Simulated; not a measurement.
# N on W (Tungsten) (100), part 4 of 4

Aim: for W (Tungsten), cut and relax a (100) slab, then find where and how strongly N adsorbs.

DFT LDA, scalar-relativistic, plane waves, PAW. Earlier steps stand in the parts before.

### Step 6. Start: N, hollow over W

input.yaml

```yaml
crystal:
  lattice:
    - [4.4348068864, 0.0, 0.0]
    - [0.0, 4.4348068864, 0.0]
    - [0.0, 0.0, 25.2717640452]
  atoms:
    - { symbol: W, position: [0.0, 0.5, 0.3363437544] }
    - { symbol: W, position: [0.5, 0.0, 0.3363437544] }
    - { symbol: W, position: [0.0, 0.0, 0.3983869505] }
    - { symbol: W, position: [0.5, 0.5, 0.3983869505] }
    - { symbol: W, position: [0.0, 0.5, 0.4590699226] }
    - { symbol: W, position: [0.5, 0.0, 0.4590699226] }
    - { symbol: W, position: [0.0, 0.0, 0.5231975221] }
    - { symbol: W, position: [0.5, 0.5, 0.5231975221] }
    - { symbol: W, position: [0.0, 0.5, 0.5777390799] }
    - { symbol: W, position: [0.5, 0.0, 0.5777390799] }
    - { symbol: "N", position: [0.0, 0.0, 0.6157261393] }
basis:
  ecutwfc: 420
kpoints:
  mp_grid: { grid: [7, 7, 1] }
hamiltonian:
  xc: lda
scf:
  occupations: { method: gaussian, width: 0.1 }
output:
  forces: true
  eigenvalues: true
  write_density: true
  write_potential: true
  elf: true
  volumetric_format: npy
relax:
  adjacent_minimum: "off"
  f_tol: 0.03
  max_steps: 70
  constraints: [{ sites: [0, 1, 2, 3] }]
efield:
  axis: 3
  dipole_correction: true
```

Launch:

```console
$ dft run input.yaml --threads 2 --pin off --max-ram 5120MiB --backend cpu --events-out ev --progress --plain --runs-dir out
```

Log:

```text
[... 78 lines left out ...]
SCF 5 converged in 6 iterations: F = -101663.844160 eV  dr2 = 4.48e-8
relax step   5: F+E_penalty+E_count = -101663.84415968 eV  Δ(F+E_penalty+E_count) = -6.541e-5 eV  max|allowed force component| = 4.575e-3 eV/Å  Δτ_max = 0.0030 Å  (6 SCF iters, accepted)
WARN: The output density's exchange-correlation potential varies sharply where the density is thin. Do not read a vacuum level from v_tot or v_xc, or from such a field of the output density. On a cell that repeats whose density bears no net charge and no dipole along the vacuum's axis use v_es (v_loc + v_h of the components); under efield.dipole_correction with no amplitude use v_es + v_field, which holds any external_charges[].barrier, or the levels of the report's work_function block, which leave it out; under a non-zero efield.amplitude the vacuum is tilted and has no level; on a cell that repeats and bears such a dipole with no correction it is tilted too, and efield.dipole_correction with no amplitude gives each side of its ramp a level where efield: is served; in a cell that repeats whose density bears a net charge (total_charge, or a fill off its count) it is curved and has none; of a slab under crystal.periodic whose density bears no net charge use v_es, which has a level on each side, short of where the two are joined; of another it falls or rises all the way out and has none; of a slab beside external_charges read slab_vacuum_level instead, which it has where they leave it neutral. The grid or the basis barely resolves most such structure, and the values can differ between equally converged runs; as a rule a tighter scf.convergence.dr2_threshold does not remove it. Where the density itself ripples (under the LDA too) a higher basis.ecutwfc lessens it. The files hold the spikes' plane waves up to the density's cutoff. Files: v_tot_of_output_density and the like, and their columns of v_z.tsv (output.write_potential); v_xc_of_output_density and the like, and their columns of v_comp_z.tsv (output.write_potential_components). Measured: with its Gaussian average of σ = 0.25 Å subtracted twice, the exchange-correlation potential is over 0.1 eV at 113 of the grid points where the equally averaged density (valence and model cores) is under 1e-3 e/Å³, and 0.172 eV at the most among them, at an averaged density of 1.9e-5 e/Å³. The input density's (outcome.potential() and, of a run that writes arrays, v_tot and v_xc) is over 0.1 eV, so measured, at 117 points of its own thin density, 0.172 eV at the most. See output.write_potential in the manual, Limitations
SCF converged after 6 iterations
Free energy (F): -101663.844160 eV
Harris-Foulkes:  -101663.844160 eV  (|F-HF|=3.15e-8)
Internal energy: -101663.790026 eV  (E = F + TS)
E sigma→0 (E₀):  -101663.817093 eV
Entropy (-TS):   -0.054133 eV (-4.921 meV/atom)
Fermi energy:    4.579719 eV
Dipole field:    D = 0.035353 V/Å  (p = 0.097107 e·Å, saw-weighted, corrected)
Work function:   Φ+ = 3.6924 eV   Φ− = 4.5859 eV
Levels:          The Fermi level and band energies are counted from a zero that moves with the ramp; work functions are not
--- Per-component energies (eV) ---
  E_band       = -3356.317702
  E_kinetic    = 4620.800852
  E_local      = -197212.751694  (includes V_loc(G=0)·N_el)
  E_nonlocal   = 118.253231
  E_hartree    = 96444.441028
  E_xc         = -2698.387830
  E_vxc        = -2450.684450  (∫ρ·V_xc dr)
  E_paw        = -83214.967247  (= ΣΔE_a)
  E_vpaw       = -1322.209304  (= ΣTr[D̂ρ^β])
  E_aug_tail   = -0.000549  (compensation charges beyond the density's cutoff)
  E_efield     = 0.001717  (sawtooth field / dipole correction)
  E_vefield    = 1.465923  (∫n·V_field dr)
  E_ewald      = 80275.908892
  E_core_change = 2.911573  (= ΣΔE_core)
  E_smearing   = -0.054133  (= −TS)
  E_closure    = 0.000000  (closes the sum)
  Σ components = -101663.844160   (vs F -101663.844160, Δ=0.00e0)
--- Forces (eV/Å), atoms counted from 1 ---
  atom   1  W     -0.00000000     0.00000000     1.68497099
  atom   2  W     -0.00000000     0.00000000     1.68497099
  atom   3  W     -0.00000000     0.00000000    -2.11361808
  atom   4  W     -0.00000000     0.00000000    -1.24886297
  atom   5  W     -0.00000000     0.00000000    -0.00115927
  atom   6  W     -0.00000000     0.00000000    -0.00115927
  atom   7  W     -0.00000000     0.00000000     0.00081128
  atom   8  W      0.00000000     0.00000000     0.00148066
  atom   9  W      0.00000000     0.00000000    -0.00457472
  atom  10  W      0.00000000     0.00000000    -0.00457472
  atom  11  N     -0.00000000     0.00000000     0.00156559
  max |Σ_I F_I| component: 1.50e-4 eV/Å
--- Band table (eV; the first three rows and the last of 10) ---
  k-point 0: bands = ["-69.9938", "-69.9649", "-69.5231", "-69.4316", "-69.4195", "-69.3877", "-69.2826", "-69.2233", "-69.1942", "-69.1511", "-34.5996", "-34.5996", "-34.3559", "-34.2755", "-34.2755", "-34.2144", "-34.1559", "-34.1559", "-34.0476", "-33.9100", "-33.9100", "-33.8303", "-33.7680", "-33.7680", "-33.7672", "-33.7352", "-33.5352", "-33.5346", "-33.5346", "-33.5337", "-33.4172", "-33.4172", "-33.4129", "-33.2979", "-33.2979", "-33.1362", "-33.0746", "-33.0746", "-33.0170", "-33.0170", "-11.4393", "-4.3262", "-2.3068", "-1.3372", "-1.2752", "-1.1993", "-0.9234", "-0.1593", "-0.1593", "-0.0000", "0.0053", "0.2261", "0.4047", "0.4764", "0.9284", "0.9284", "1.2022", "1.2022", "1.7818", "1.8079", "2.0681", "2.0681", "3.2030", "3.2030", "3.4785", "3.6014", "3.6014", "3.7648", "3.7648", "3.9120", "4.3081", "4.4982", "4.4982", "4.5324", "4.6617", "5.8985", "5.9683", "6.0638", "6.1684", "6.1684", "6.4368", "6.5222", "6.8108", "6.8108", "7.0831", "7.1627", "7.4604"]
[... 3 lines left out ...]
--- Relaxed structure (5 steps of the walk, 5 accepted, 0 SCFs on fresh bases) ---
  F+E_penalty+E_count = -101663.84415968 eV   max|allowed force component| = 4.575e-3 eV/Å
  atoms:
    - { symbol: W, position: [0.0, 0.5, 0.3363437543999999] }
    - { symbol: W, position: [0.5, 0.0, 0.3363437543999999] }
    - { symbol: W, position: [0.0, 0.0, 0.3983869505] }
    - { symbol: W, position: [0.5, 0.5, 0.3983869505] }
    - { symbol: W, position: [-4.410615050154096e-36, 0.5, 0.45942618489568515] }
    - { symbol: W, position: [0.5, 0.0, 0.45942618489568515] }
    - { symbol: W, position: [-8.617663251839542e-35, 0.0, 0.5186783355830538] }
    - { symbol: W, position: [0.5, 0.5, 0.5246291696122384] }
    - { symbol: W, position: [-7.192695312558987e-35, 0.5, 0.5836634721117341] }
    - { symbol: W, position: [0.5, 0.0, 0.5836634721117341] }
    - { symbol: N, position: [1.8999572523740722e-35, 0.0, 0.6005718601829978] }
```

Run time: 40 s. Hardware: 2 threads of AMD EPYC 9R45 (Zen 5), shared host; peak memory 0.99 GiB.

The relaxation lowered the energy by 1.313 eV over 5 steps; the largest move was 0.38 Å.

This gives work function 3.69 eV (top face), 4.59 eV (bottom face); dipole along +c 0.097 e·Å per cell.

Plane-averaged electrostatic potential energy of an electron across the slab, counted from the Fermi level:

z (Å), V (eV) and a bar:
```
     2.53       4.59 ##############################
     2.81       4.59 ##############################
     3.37       4.59 ##############################
     3.65       4.59 ##############################
     3.93       4.58 ##############################
     4.49       4.58 ##############################
     4.77       4.58 ##############################
     5.05       4.57 ##############################
     5.62       4.51 ##############################
     5.90       4.45 ##############################
     6.18       4.33 ##############################
     6.74       3.69 #############################
     7.02       2.93 ############################
     7.58      -1.24 ######################
     7.86      -6.34 ################
     8.14     -11.68 #########
     8.70     -14.27 #####
     8.99     -11.35 #########
     9.27      -9.25 ############
     9.83     -14.33 #####
    10.11     -15.61 ###
    10.39     -13.91 ######
    10.95     -10.60 ##########
    11.23     -13.31 ######
    11.51     -15.54 ###
    12.07     -12.23 ########
    12.36      -9.98 ###########
    12.64     -11.32 #########
    13.20     -15.64 ###
    13.48     -13.97 #####
    13.76     -10.89 ##########
    14.32     -13.09 #######
    14.60     -16.62 ##
    14.88     -18.13 
    15.44      -8.76 ############
    15.72      -2.17 #####################
    16.01       1.16 #########################
    16.57       3.14 ############################
    16.85       3.43 ############################
    17.41       3.63 #############################
    17.69       3.66 #############################
    17.97       3.68 #############################
    18.53       3.69 #############################
    18.81       3.69 #############################
    19.09       3.69 #############################
    19.66       3.69 #############################
    19.94       3.69 #############################
    20.22       3.69 #############################
    20.78       3.69 #############################
    21.06       3.69 #############################
```

Density in a lattice plane of the grid's cell (edges 4.43 and 25.27 Å, at 0.000 of the third edge), which holds W and N.

Values in e/Å³, 12 rows by 6 columns:
```
0.00 0.00 0.00 0.00 0.00 0.00
0.00 0.00 0.00 0.00 0.00 0.00
0.00 0.00 0.00 0.00 0.00 0.00
0.02 0.02 0.01 0.01 0.01 0.02
2.68 0.74 2.26 3.95 2.26 0.74
4.68 1.35 0.41 0.60 0.41 1.35
4.86 1.37 0.38 0.45 0.38 1.37
0.16 0.22 2.32 4.24 2.32 0.22
0.01 0.01 0.01 0.01 0.01 0.01
0.00 0.00 0.00 0.00 0.00 0.00
0.00 0.00 0.00 0.00 0.00 0.00
0.00 0.00 0.00 0.00 0.00 0.00
```
Columns run along the first of these edges and rows up along the second, over one cell in 6 and 12 even steps from the bottom left corner. Atoms in the plane (fractional): W at (0.50, 0.34), W at (0.00, 0.40), W at (0.50, 0.46), W at (1.00, 0.52), W at (0.50, 0.58), N at (0.00, 0.60).

ELF in the same plane.

Values, 12 rows by 6 columns:
```
0.00 0.00 0.00 0.00 0.00 0.00
0.00 0.00 0.00 0.00 0.00 0.00
0.00 0.00 0.00 0.00 0.00 0.00
0.21 0.10 0.03 0.02 0.03 0.10
0.64 0.63 0.53 0.02 0.53 0.63
0.61 0.45 0.30 0.18 0.30 0.45
0.63 0.47 0.33 0.15 0.33 0.47
0.34 0.37 0.60 0.06 0.60 0.37
0.12 0.13 0.09 0.06 0.09 0.13
0.00 0.00 0.00 0.00 0.00 0.00
0.00 0.00 0.00 0.00 0.00 0.00
0.00 0.00 0.00 0.00 0.00 0.00
```
Columns run along the first of these edges and rows up along the second, over one cell in 6 and 12 even steps from the bottom left corner. Atoms in the plane (fractional): W at (0.50, 0.34), W at (0.00, 0.40), W at (0.50, 0.46), W at (1.00, 0.52), W at (0.50, 0.58), N at (0.00, 0.60).

Both are smooth fields of the valence electrons: close to the nuclei they are not physical.

Outside the cores ELF peaks at 0.84 beside N, off the lines to its neighbours, 0.7 Å from N; 0.79 in the shell around N, 0.7 Å from N; 0.51 between the atoms, 1.7 Å from W.

### Step 7. N: energies by site

No run of the free adsorbate is at hand at this level, so energies count from the lowest end. Places are fractions of a and b; there is one adsorbate per 19.7 Å². Heights count from the highest slab atom, and bonded means within 1.25 times the sum of covalent radii.

```csv
start,ends at,energy over the lowest (eV),height (Å),shortest contact (Å),"Δφ, top (eV)",Δ dipole (e·Å)
"top (W) at (0.50, 0.00)","(0.50, 0.00), 1 bonded",2.80,1.70,N–W 1.70,+2.97,-0.330
"bridge (W-W) at (0.75, 0.25)","(0.75, 0.25), 2 bonded",1.00,1.24,N–W 1.86,+1.16,-0.126
"hollow over W at (0.00, 0.00)","(0.00, 0.00), 5 bonded",0.00,0.43,N–W 2.07,-0.73,+0.085
```

### Step 8. Summary of results

This closing draws on all 4 parts.

| quantity | value |
| --- | --- |
| clean slab: work function | 4.42 eV (top face), 4.53 eV (bottom face) |
| clean slab: dipole along +c | 0.012 e·Å per cell |
| N: lowest end | from the hollow over W start, 5 bonded, 0.43 Å high |

In words: It lowers the work function by 0.73 eV, as a dipole layer with its positive end outwards does. A start on a symmetric site keeps its symmetry, so an end may be a saddle point and not a minimum. The runs treat W without spin-orbit coupling. Spin polarisation is off in the runs that give these values; a magnetic solution could lie lower.
